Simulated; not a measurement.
# BiAu: energies, forces and stress near the listed structure

A set of self-consistent runs on BiAu under moves of single atoms, random distortions, further strains and shifts, swapped elements, distortions that keep the symmetry, to map its energy surface near the listed cell.

Method: DFT PBEsol, scalar-relativistic, plane waves, PAW.

## 1. Starting point

Symmetry: C2/m, No. 12, monoclinic system. Conventional cell: a = 4.446 Å, b = 4.402 Å, c = 5.706 Å, α = 90.00°, β = 91.66°, γ = 90.00°. Bi (site symmetry 2/m) is surrounded by 2 Au at 2.85 Å and 4 Bi at 3.13 Å. Around Au (site symmetry 2/m) lie 2 Bi at 2.85 Å and 4 Au at 3.13 Å.

Cell or atoms stand a little off a more symmetric structure (P4/mmm at a tolerance of 0.3 Å), so results at this geometry aren't those of that ideal crystal.

Coordinates:

```
CELL_PARAMETERS angstrom
2.22316 -2.20095 0.00000
2.22316 2.20095 0.00000
-0.16568 0.00000 5.70356
ATOMIC_POSITIONS crystal
Bi 0.00000 0.00000 0.50000
Au 0.00000 0.00000 0.00000
```

The structure comes from the Materials Project (structure only).

## 2. Substitution of an element, cell strained: Bi → As, first probe

Against the listed cell: As takes all sites of Bi, and lengths are scaled by 0.939 as a first guess of the size; strain xx, yy, zz, yz, xz, xy = -5.2, +3.0, -6.8, +0.0, +1.6, +0.0 %.

input.yaml reads:

```yaml
crystal:
  lattice:
    - [1.9777226543, -2.1273856134, 0.0324103928]
    - [1.9777226543, 2.1273856134, 0.0324103928]
    - [-0.0642357277, 0.0, 4.9857973719]
  atoms:
    - { symbol: As, position: [0.0, 0.0, 0.5] }
    - { symbol: Au, position: [0.0, 0.0, 0.0] }
basis:
  ecutwfc: 420
kpoints:
  mp_grid: { grid: [6, 6, 4] }
hamiltonian:
  xc: pbesol
scf:
  occupations: { method: gaussian, width: 0.1 }
output:
  forces: true
  stress: true
  eigenvalues: true
```

The program printed, shortened:

```text
Warning: RAYON_NUM_THREADS=1 ignored (pool sized by the plan → 1); use --threads N
[...]
Pseudopotentials: kind: paw
Pseudopotential: As, paw, valence charge 15, recommended cutoff 420 eV (normal), As.paw
Pseudopotential: Au, paw, valence charge 19, recommended cutoff 420 eV (normal), Au.paw
Functional definition: PBEsol
[...]
Crystal: 2 atoms, lattice volume = 41.963 Å³
Basis set: ecut = 420 eV, 813 PW (Γ), exchange–correlation on 40×40×72 points (8 copies of the dense FFT grid, shifted against one another)
Bands: 21, of which v1, the nominal top of the filled ones, is band 17 counted from 1 (16 counted from 0)
Symmetry: 4 space group operations
Space group: C2/m (ITA 12), of the structure as read, at distance tolerance 3.5e-5 Å
k-points: 47 of 144
[...]
SCF iter   1: F=—  HF=-17819.823921 eV  |F-HF|=—  |Δ(HF+E_count)|=         —  Δρ=6.27e-3  dr2=1.55e-2  ethr=1.77e-3  ⟨swp⟩=5.3  Hψ=4092  notcnv=0
[...]
SCF iter   7: F=-17819.820936 eV  HF=-17819.820936 eV  |F-HF|=1.89e-8  |Δ(HF+E_count)|=   5.78e-8  Δρ=1.12e-5  dr2=6.11e-8  ethr=2.94e-10  ⟨swp⟩=3.9  Hψ=4159  notcnv=0
[...]
SCF converged after 7 iterations
Free energy (F): -17819.820936 eV
[...]
E sigma→0 (E₀):  -17819.818662 eV
Entropy (-TS):   -0.004549 eV (-2.275 meV/atom)
Fermi energy:    12.912064 eV
[...]
--- Forces (eV/Å), atoms counted from 1 ---
  atom   1  As     0.00000000     0.00000000    -0.00000000
  atom   2  Au     0.00000000     0.00000000     0.00000000
[...]
--- Stress (GPa, compression-positive) ---
       -7.151501      -0.000000      -0.229102
       -0.000000     -10.558097       0.000000
       -0.229102       0.000000       4.488540
  P = ⅓ Tr σ = -4.4070 GPa (-44.070 kbar)
--- Band table (eV; the first three rows and the last of 47) ---
  k-point 0: bands = ["-92.5181", "-44.1044", "-43.7746", "-43.7546", "-22.8911", "-22.8454", "-22.8257", "-22.8088", "-22.8021", "-0.2151", "6.8329", "7.5723", "8.8927", "9.6500", "9.7106", "10.5868", "10.6170", "16.5030", "16.8714", "22.3013", "23.1745"]
[...]
```

Wall time 1.3 s (1 thread of an x86-64 CPU, shared host); peak memory 0.39 GiB.

## 3. Substitution of an element, cell strained: Bi → As

Changes to input.yaml since step 2:

```diff
@@ -11,3 +11,3 @@
 kpoints:
-  mp_grid: { grid: [6, 6, 4] }
+  mp_grid: { grid: [14, 14, 8] }
 hamiltonian:
```

The program printed, shortened:

```text
Warning: RAYON_NUM_THREADS=1 ignored (pool sized by the plan → 1); use --threads N
[...]
[... 4 set-up lines as earlier in the session ...]
[...]
Crystal: 2 atoms, lattice volume = 41.963 Å³
Basis set: ecut = 420 eV, 813 PW (Γ), exchange–correlation on 40×40×72 points (8 copies of the dense FFT grid, shifted against one another)
Bands: 21, of which v1, the nominal top of the filled ones, is band 17 counted from 1 (16 counted from 0)
[... 2 set-up lines as earlier in the session ...]
k-points: 429 of 1568
[...]
SCF iter   1: F=—  HF=-17819.700996 eV  |F-HF|=—  |Δ(HF+E_count)|=         —  Δρ=5.59e-3  dr2=1.43e-2  ethr=1.77e-3  ⟨swp⟩=5.4  Hψ=37756  notcnv=0
[...]
SCF iter   7: F=-17819.697120 eV  HF=-17819.697120 eV  |F-HF|=4.20e-8  |Δ(HF+E_count)|=   3.46e-7  Δρ=1.37e-5  dr2=9.12e-8  ethr=2.94e-10  ⟨swp⟩=3.7  Hψ=37267  notcnv=0
[...]
SCF converged after 7 iterations
Free energy (F): -17819.697120 eV
[...]
E sigma→0 (E₀):  -17819.694513 eV
Entropy (-TS):   -0.005213 eV (-2.606 meV/atom)
Fermi energy:    12.999285 eV
[...]
--- Forces (eV/Å), atoms counted from 1 ---
  atom   1  As     0.00000000     0.00000000     0.00000000
  atom   2  Au     0.00000000     0.00000000     0.00000000
[...]
--- Stress (GPa, compression-positive) ---
       -7.569186      -0.000000      -0.204167
       -0.000000      -9.688758       0.000000
       -0.204167       0.000000       3.092602
  P = ⅓ Tr σ = -4.7218 GPa (-47.218 kbar)
--- Band table (eV; the first three rows and the last of 429) ---
  k-point 0: bands = ["-92.4791", "-44.0864", "-43.7239", "-43.7098", "-22.9765", "-22.9301", "-22.9096", "-22.8919", "-22.8864", "-0.2574", "6.8713", "7.6235", "8.8670", "9.6711", "9.7363", "10.6002", "10.6482", "16.4552", "16.8242", "22.2638", "23.1430"]
[...]
```

Run time: 8.3 s. Hardware: 1 thread of an x86-64 CPU, shared host; peak memory 0.62 GiB.

## 4. A change within the space group

Against the listed cell: strain xx, yy, zz, yz, xz, xy = -2.0, -4.7, -5.3, +0.0, +0.8, +0.0 %.

input.yaml reads:

```yaml
crystal:
  lattice:
    - [2.1790540793, -2.0979914654, 0.0169849547]
    - [2.1790540793, 2.0979914654, 0.0169849547]
    - [-0.1188136789, 0.0, 5.4005720881]
  atoms:
    - { symbol: Bi, position: [0.0, 0.0, 0.5] }
    - { symbol: Au, position: [0.0, 0.0, 0.0] }
basis:
  ecutwfc: 420
kpoints:
  mp_grid: { grid: [14, 14, 8] }
hamiltonian:
  xc: pbesol
scf:
  occupations: { method: gaussian, width: 0.1 }
output:
  forces: true
  stress: true
  eigenvalues: true
```

The program printed, shortened:

```text
Warning: RAYON_NUM_THREADS=1 ignored (pool sized by the plan → 1); use --threads N
[...]
[... 1 set-up line as earlier in the session ...]
Pseudopotential: Bi, paw, valence charge 15, recommended cutoff 420 eV (normal), Bi.paw
[... 2 set-up lines as earlier in the session ...]
[...]
Crystal: 2 atoms, lattice volume = 49.387 Å³
Basis set: ecut = 420 eV, 967 PW (Γ), exchange–correlation on 48×48×80 points (8 copies of the dense FFT grid, shifted against one another)
Bands: 21, of which v1, the nominal top of the filled ones, is band 17 counted from 1 (16 counted from 0)
[... 1 set-up line as earlier in the session ...]
Space group: C2/m (ITA 12), of the structure as read, at distance tolerance 3.7e-5 Å
k-points: 429 of 1568
[...]
SCF iter   1: F=—  HF=-25248.492423 eV  |F-HF|=—  |Δ(HF+E_count)|=         —  Δρ=4.95e-3  dr2=1.53e-2  ethr=1.77e-3  ⟨swp⟩=5.6  Hψ=37506  notcnv=0
[...]
SCF iter   7: F=-25248.488402 eV  HF=-25248.488402 eV  |F-HF|=6.67e-9  |Δ(HF+E_count)|=   1.01e-7  Δρ=5.89e-6  dr2=1.92e-8  ethr=2.94e-10  ⟨swp⟩=6.1  Hψ=37846  notcnv=0
[...]
SCF converged after 7 iterations
Free energy (F): -25248.488402 eV
[...]
E sigma→0 (E₀):  -25248.486366 eV
Entropy (-TS):   -0.004070 eV (-2.035 meV/atom)
Fermi energy:    14.050071 eV
[...]
--- Forces (eV/Å), atoms counted from 1 ---
  atom   1  Bi     0.00000000     0.00000000    -0.00000000
  atom   2  Au    -0.00000000     0.00000000     0.00000000
[...]
--- Stress (GPa, compression-positive) ---
        3.636566      -0.000000      -0.195485
       -0.000000       3.914633       0.000000
       -0.195485       0.000000      10.383440
  P = ⅓ Tr σ = 5.9782 GPa (59.782 kbar)
--- Band table (eV; the first three rows and the last of 429) ---
  k-point 0: bands = ["-91.2110", "-42.8202", "-42.4863", "-42.4798", "-9.4012", "-9.1481", "-8.8052", "-8.8043", "-8.7683", "0.0845", "8.4111", "9.1349", "9.8272", "10.7637", "10.7911", "11.3109", "11.6319", "18.6251", "18.7579", "23.7338", "24.1138"]
[...]
```

Wall time 11 s (1 thread of an x86-64 CPU, shared host); peak memory 0.65 GiB.

## 5. A random distortion, cell strained

What differs from the listed cell: strain xx, yy, zz, yz, xz, xy = +5.1, +4.7, +4.5, -0.5, -0.1, -0.1 %; atoms moved by 0.15 Å root mean square, at most 0.15 Å.

input.yaml reads:

```yaml
crystal:
  lattice:
    - [2.337965915, -2.3073239881, 0.0088260616]
    - [2.3336080301, 2.3029221282, -0.0131834584]
    - [-0.1796584791, -0.0283537607, 5.9615190538]
  atoms:
    - { symbol: Bi, position: [0.0318837415, 0.0170765127, 0.4833805435] }
    - { symbol: Au, position: [-0.0318837415, -0.0170765127, 0.0166194565] }
basis:
  ecutwfc: 420
kpoints:
  mp_grid: { grid: [12, 12, 6] }
hamiltonian:
  xc: pbesol
scf:
  occupations: { method: gaussian, width: 0.1 }
output:
  forces: true
  stress: true
  eigenvalues: true
```

The program printed, shortened:

```text
Warning: RAYON_NUM_THREADS=1 ignored (pool sized by the plan → 1); use --threads N
[...]
[... 4 set-up lines as earlier in the session ...]
[...]
Crystal: 2 atoms, lattice volume = 64.194 Å³
Basis set: ecut = 420 eV, 1265 PW (Γ), exchange–correlation on 48×48×80 points (8 copies of the dense FFT grid, shifted against one another)
Bands: 21, of which v1, the nominal top of the filled ones, is band 17 counted from 1 (16 counted from 0)
Symmetry: 1 space group operations
Space group: P1 (ITA 1), of the structure as read, at distance tolerance 4.0e-5 Å
k-points: 436 of 864 (time reversal used)
[...]
SCF iter   1: F=—  HF=-25248.163345 eV  |F-HF|=—  |Δ(HF+E_count)|=         —  Δρ=4.32e-3  dr2=1.89e-2  ethr=1.77e-3  ⟨swp⟩=5.8  Hψ=39079  notcnv=0
[...]
SCF iter   7: F=-25248.159842 eV  HF=-25248.159842 eV  |F-HF|=2.16e-9  |Δ(HF+E_count)|=   2.30e-8  Δρ=3.89e-6  dr2=1.09e-8  ethr=2.94e-10  ⟨swp⟩=6.1  Hψ=38921  notcnv=0
[...]
SCF converged after 7 iterations
Free energy (F): -25248.159842 eV
[...]
E sigma→0 (E₀):  -25248.157260 eV
Entropy (-TS):   -0.005163 eV (-2.581 meV/atom)
Fermi energy:    9.289133 eV
[...]
--- Forces (eV/Å), atoms counted from 1 ---
  atom   1  Bi    -0.01655165     0.00181919     0.26277170
  atom   2  Au     0.01655750    -0.00181907    -0.26278067
[...]
--- Stress (GPa, compression-positive) ---
       -6.856134       0.034216       0.255970
        0.034216      -6.525678      -0.000846
        0.255970      -0.000846      -8.634678
  P = ⅓ Tr σ = -7.3388 GPa (-73.388 kbar)
--- Band table (eV; the first three rows and the last of 436) ---
  k-point 0: bands = ["-95.0369", "-46.6017", "-46.3517", "-46.3478", "-13.4270", "-13.2969", "-13.1534", "-13.1518", "-13.1332", "-2.8158", "5.2385", "5.7764", "6.2345", "6.7969", "6.8012", "7.1495", "7.3893", "13.3046", "13.3738", "17.4195", "18.3069"]
[...]
```

Wall time 21 s (1 thread of an x86-64 CPU, shared host); peak memory 0.8 GiB.

## 6. One element swapped, cell strained: Au → W, first probe

Against the listed cell: W takes all sites of Au, and lengths are scaled by 1.055 as a first guess of the size; strain xx, yy, zz, yz, xz, xy = -4.6, -3.4, -2.8, +0.0, -0.1, +0.0 %.

input.yaml reads:

```yaml
crystal:
  lattice:
    - [2.2373491967, -2.2432083254, -0.0032364849]
    - [2.2373491967, 2.2432083254, -0.0032364849]
    - [-0.1750364049, 0.0, 5.8475964113]
  atoms:
    - { symbol: Bi, position: [0.0, 0.0, 0.5] }
    - { symbol: W, position: [0.0, 0.0, 0.0] }
basis:
  ecutwfc: 420
kpoints:
  mp_grid: { grid: [6, 6, 4] }
hamiltonian:
  xc: pbesol
scf:
  occupations: { method: gaussian, width: 0.1 }
output:
  forces: true
  stress: true
  eigenvalues: true
```

The program printed, shortened:

```text
[...]
SCF converged after 6 iterations
Free energy (F): -22494.440488 eV
[...]
E sigma→0 (E₀):  -22494.429035 eV
Entropy (-TS):   -0.022907 eV (-11.453 meV/atom)
Fermi energy:    11.295366 eV
[...]
--- Forces (eV/Å), atoms counted from 1 ---
  atom   1  Bi     0.00000000     0.00000000     0.00000000
  atom   2  W      0.00000000     0.00000000     0.00000000
[...]
--- Stress (GPa, compression-positive) ---
      -17.849082      -0.000000      -0.084732
       -0.000000     -17.840801      -0.000000
       -0.084734      -0.000000     -12.565746
  P = ⅓ Tr σ = -16.0852 GPa (-160.852 kbar)
--- Band table (eV; the first three rows and the last of 47) ---
  k-point 0: bands = ["-63.0600", "-27.3108", "-27.0410", "-27.0393", "-11.8335", "-11.5855", "-11.4182", "-11.3724", "-11.3721", "-1.6596", "7.0291", "7.7107", "9.4120", "11.3898", "12.3105", "12.3163", "13.5279", "15.3943", "15.4053"]
[...]
```

It took 1.5 s on 1 thread of an x86-64 CPU, shared host; peak memory 0.41 GiB.

## 7. One element swapped, cell strained: Au → W

Changes to input.yaml since step 6:

```diff
@@ -11,3 +11,3 @@
 kpoints:
-  mp_grid: { grid: [6, 6, 4] }
+  mp_grid: { grid: [14, 14, 8] }
 hamiltonian:
```

The program printed, shortened:

```text
Warning: RAYON_NUM_THREADS=1 ignored (pool sized by the plan → 1); use --threads N
[...]
[... 2 set-up lines as earlier in the session ...]
Pseudopotential: W, paw, valence charge 14, recommended cutoff 420 eV (normal), W.paw
[... 1 set-up line as earlier in the session ...]
[...]
Crystal: 2 atoms, lattice volume = 58.694 Å³
Basis set: ecut = 420 eV, 1149 PW (Γ), exchange–correlation on 48×48×80 points (8 copies of the dense FFT grid, shifted against one another)
Bands: 19, of which v1, the nominal top of the filled ones, is band 15 counted from 1 (14 counted from 0)
[... 1 set-up line as earlier in the session ...]
Space group: C2/m (ITA 12), of the structure as read, at distance tolerance 3.9e-5 Å
k-points: 429 of 1568
[...]
SCF iter   1: F=—  HF=-22494.450279 eV  |F-HF|=—  |Δ(HF+E_count)|=         —  Δρ=4.52e-3  dr2=1.06e-2  ethr=1.77e-3  ⟨swp⟩=5.5  Hψ=40062  notcnv=0
[...]
SCF iter   6: F=-22494.448204 eV  HF=-22494.448204 eV  |F-HF|=1.15e-8  |Δ(HF+E_count)|=   4.06e-8  Δρ=7.56e-6  dr2=4.34e-8  ethr=3.45e-10  ⟨swp⟩=5.0  Hψ=35259  notcnv=0
[...]
SCF converged after 6 iterations
Free energy (F): -22494.448204 eV
[...]
E sigma→0 (E₀):  -22494.440228 eV
Entropy (-TS):   -0.015953 eV (-7.977 meV/atom)
Fermi energy:    11.268878 eV
[...]
--- Forces (eV/Å), atoms counted from 1 ---
  atom   1  Bi     0.00000000     0.00000000     0.00000000
  atom   2  W      0.00000000     0.00000000    -0.00000000
[...]
--- Stress (GPa, compression-positive) ---
      -17.153618      -0.000000       0.024978
       -0.000000     -17.175382      -0.000000
        0.024977      -0.000000     -12.967598
  P = ⅓ Tr σ = -15.7655 GPa (-157.655 kbar)
--- Band table (eV; the first three rows and the last of 429) ---
  k-point 0: bands = ["-63.0787", "-27.3255", "-27.0578", "-27.0557", "-11.8155", "-11.5562", "-11.3991", "-11.3460", "-11.3460", "-1.6448", "7.0220", "7.7226", "9.4092", "11.3929", "12.3017", "12.3078", "13.5115", "15.4055", "15.4163"]
[...]
```

It took 9.7 s on 1 thread of an x86-64 CPU, shared host; peak memory 0.65 GiB.

## 8. One atom moved

The change: atom 1 (Bi) moved by 0.15 Å.

input.yaml reads:

```yaml
crystal:
  lattice:
    - [2.2231616056, -2.200952, 0.0]
    - [2.2231616056, 2.200952, 0.0]
    - [-0.1656758554, 0.0, 5.703555962]
  atoms:
    - { symbol: Bi, position: [0.0009799496, 0.0009799496, 0.5262993825] }
    - { symbol: Au, position: [0.0, 0.0, 0.0] }
basis:
  ecutwfc: 420
kpoints:
  mp_grid: { grid: [14, 14, 8] }
hamiltonian:
  xc: pbesol
scf:
  occupations: { method: gaussian, width: 0.1 }
output:
  forces: true
  stress: true
  eigenvalues: true
```

The program printed, shortened:

```text
Warning: RAYON_NUM_THREADS=1 ignored (pool sized by the plan → 1); use --threads N
[...]
[... 4 set-up lines as earlier in the session ...]
[...]
Crystal: 2 atoms, lattice volume = 55.816 Å³
Basis set: ecut = 420 eV, 1081 PW (Γ), exchange–correlation on 48×48×80 points (8 copies of the dense FFT grid, shifted against one another)
Bands: 21, of which v1, the nominal top of the filled ones, is band 17 counted from 1 (16 counted from 0)
Symmetry: 2 space group operations
Space group: Cm (ITA 8), of the structure as read, at distance tolerance 3.8e-5 Å
k-points: 429 of 1568 (time reversal used)
[...]
SCF iter   1: F=—  HF=-25248.473696 eV  |F-HF|=—  |Δ(HF+E_count)|=         —  Δρ=4.54e-3  dr2=1.75e-2  ethr=1.77e-3  ⟨swp⟩=5.8  Hψ=38095  notcnv=0
[...]
SCF iter   7: F=-25248.469017 eV  HF=-25248.469017 eV  |F-HF|=6.15e-10  |Δ(HF+E_count)|=  9.53e-10  Δρ=3.15e-6  dr2=4.98e-9  ethr=2.94e-10  ⟨swp⟩=6.0  Hψ=39054  notcnv=0
[...]
SCF converged after 7 iterations
Free energy (F): -25248.469017 eV
[...]
E sigma→0 (E₀):  -25248.466898 eV
Entropy (-TS):   -0.004239 eV (-2.119 meV/atom)
Fermi energy:    11.728572 eV
[...]
--- Forces (eV/Å), atoms counted from 1 ---
  atom   1  Bi     0.01817518     0.00000000    -0.72742055
  atom   2  Au    -0.01817415     0.00000000     0.72743130
[...]
--- Stress (GPa, compression-positive) ---
       -2.750062       0.000000       0.004718
        0.000000      -2.596384       0.000000
        0.004718       0.000000      -2.474589
  P = ⅓ Tr σ = -2.6070 GPa (-26.070 kbar)
--- Band table (eV; the first three rows and the last of 429) ---
  k-point 0: bands = ["-93.0809", "-44.6577", "-44.3755", "-44.3742", "-11.4453", "-11.2223", "-10.9909", "-10.9906", "-10.9790", "-1.4009", "6.8232", "7.4781", "8.0388", "8.8467", "8.8527", "9.1200", "9.5734", "16.0753", "16.1137", "20.6827", "21.2732"]
[...]
```

Run time: 20 s. Hardware: 1 thread of an x86-64 CPU, shared host; peak memory 0.77 GiB.

## 9. A change within the space group

What differs from the listed cell: strain xx, yy, zz, yz, xz, xy = +4.4, -2.3, +2.9, +0.0, -1.1, +0.0 %.

input.yaml reads:

```yaml
crystal:
  lattice:
    - [2.3214920434, -2.1499779517, -0.0247437887]
    - [2.3214920434, 2.1499779517, -0.0247437887]
    - [-0.2364842763, 0.0, 5.8734266929]
  atoms:
    - { symbol: Bi, position: [0.0, 0.0, 0.5] }
    - { symbol: Au, position: [0.0, 0.0, 0.0] }
basis:
  ecutwfc: 420
kpoints:
  mp_grid: { grid: [14, 14, 8] }
hamiltonian:
  xc: pbesol
scf:
  occupations: { method: gaussian, width: 0.1 }
output:
  forces: true
  stress: true
  eigenvalues: true
```

The program printed, shortened:

```text
Warning: RAYON_NUM_THREADS=1 ignored (pool sized by the plan → 1); use --threads N
[...]
[... 4 set-up lines as earlier in the session ...]
[...]
Crystal: 2 atoms, lattice volume = 58.605 Å³
Basis set: ecut = 420 eV, 1141 PW (Γ), exchange–correlation on 48×48×80 points (8 copies of the dense FFT grid, shifted against one another)
Bands: 21, of which v1, the nominal top of the filled ones, is band 17 counted from 1 (16 counted from 0)
[... 2 set-up lines as earlier in the session ...]
k-points: 429 of 1568
[...]
SCF iter   1: F=—  HF=-25248.414749 eV  |F-HF|=—  |Δ(HF+E_count)|=         —  Δρ=4.26e-3  dr2=1.58e-2  ethr=1.77e-3  ⟨swp⟩=5.8  Hψ=37903  notcnv=0
[...]
SCF iter   6: F=-25248.410647 eV  HF=-25248.410647 eV  |F-HF|=3.64e-11  |Δ(HF+E_count)|=   6.17e-8  Δρ=4.96e-6  dr2=1.22e-8  ethr=2.94e-10  ⟨swp⟩=6.9  Hψ=43825  notcnv=0
[...]
SCF converged after 6 iterations
Free energy (F): -25248.410647 eV
[...]
E sigma→0 (E₀):  -25248.408326 eV
Entropy (-TS):   -0.004642 eV (-2.321 meV/atom)
Fermi energy:    10.840208 eV
[...]
--- Forces (eV/Å), atoms counted from 1 ---
  atom   1  Bi     0.00000000     0.00000000     0.00000000
  atom   2  Au     0.00000000     0.00000000     0.00000000
[...]
--- Stress (GPa, compression-positive) ---
       -5.327607      -0.000000       0.279964
       -0.000000      -4.068406      -0.000000
        0.279963      -0.000000      -8.949962
  P = ⅓ Tr σ = -6.1153 GPa (-61.153 kbar)
--- Band table (eV; the first three rows and the last of 429) ---
  k-point 0: bands = ["-93.7176", "-45.2583", "-45.0344", "-45.0223", "-12.2187", "-12.0016", "-11.8111", "-11.8101", "-11.8036", "-1.9441", "6.2465", "6.9065", "7.4831", "8.1993", "8.2170", "8.2611", "8.8422", "15.0742", "15.3767", "19.6630", "20.1186"]
[...]
```

Wall time 12 s (1 thread of an x86-64 CPU, shared host); peak memory 0.69 GiB.

## 10. Summary of results

| step | case | energy (meV/atom) | pressure (GPa) | largest force (eV/Å) | gap on the mesh (eV) |
| --- | --- | --- | --- | --- | --- |
| 3 | substitution of an element, cell strained: Bi → As | n/a | -4.7 | 0.00 | 0.00 |
| 4 | a change within the space group | +0.0 | 6.0 | 0.00 | 0.00 |
| 5 | a random distortion, cell strained | +164.6* | -7.3 | 0.26 | 0.00 |
| 7 | one element swapped, cell strained: Au → W | n/a | -15.8 | 0.00 | 0.00 |
| 8 | one atom moved | +9.7 | -2.6 | 0.73 | 0.00 |
| 9 | a change within the space group | +39.0 | -6.1 | 0.00 | 0.00 |

Energies are counted from step 4, with the smearing taken to zero; a star marks another k mesh, which can shift energies by itself, so starred rows don't rank against the others. Other atoms or functionals have another zero of energy (n/a). A gap of 0.00 means none on the mesh at this level.

In words: Among the distorted cells of the listed formula and level the largest force, 0.73 eV/Å, comes in step 8, shared by 2 atoms. The pressure is 6.0 GPa in the smallest cell and -7.3 GPa in the largest; between them shape and moved atoms count too. The distorted cells of the listed formula and level show no gap on the mesh. The runs treat Au, Bi, W without spin-orbit coupling.
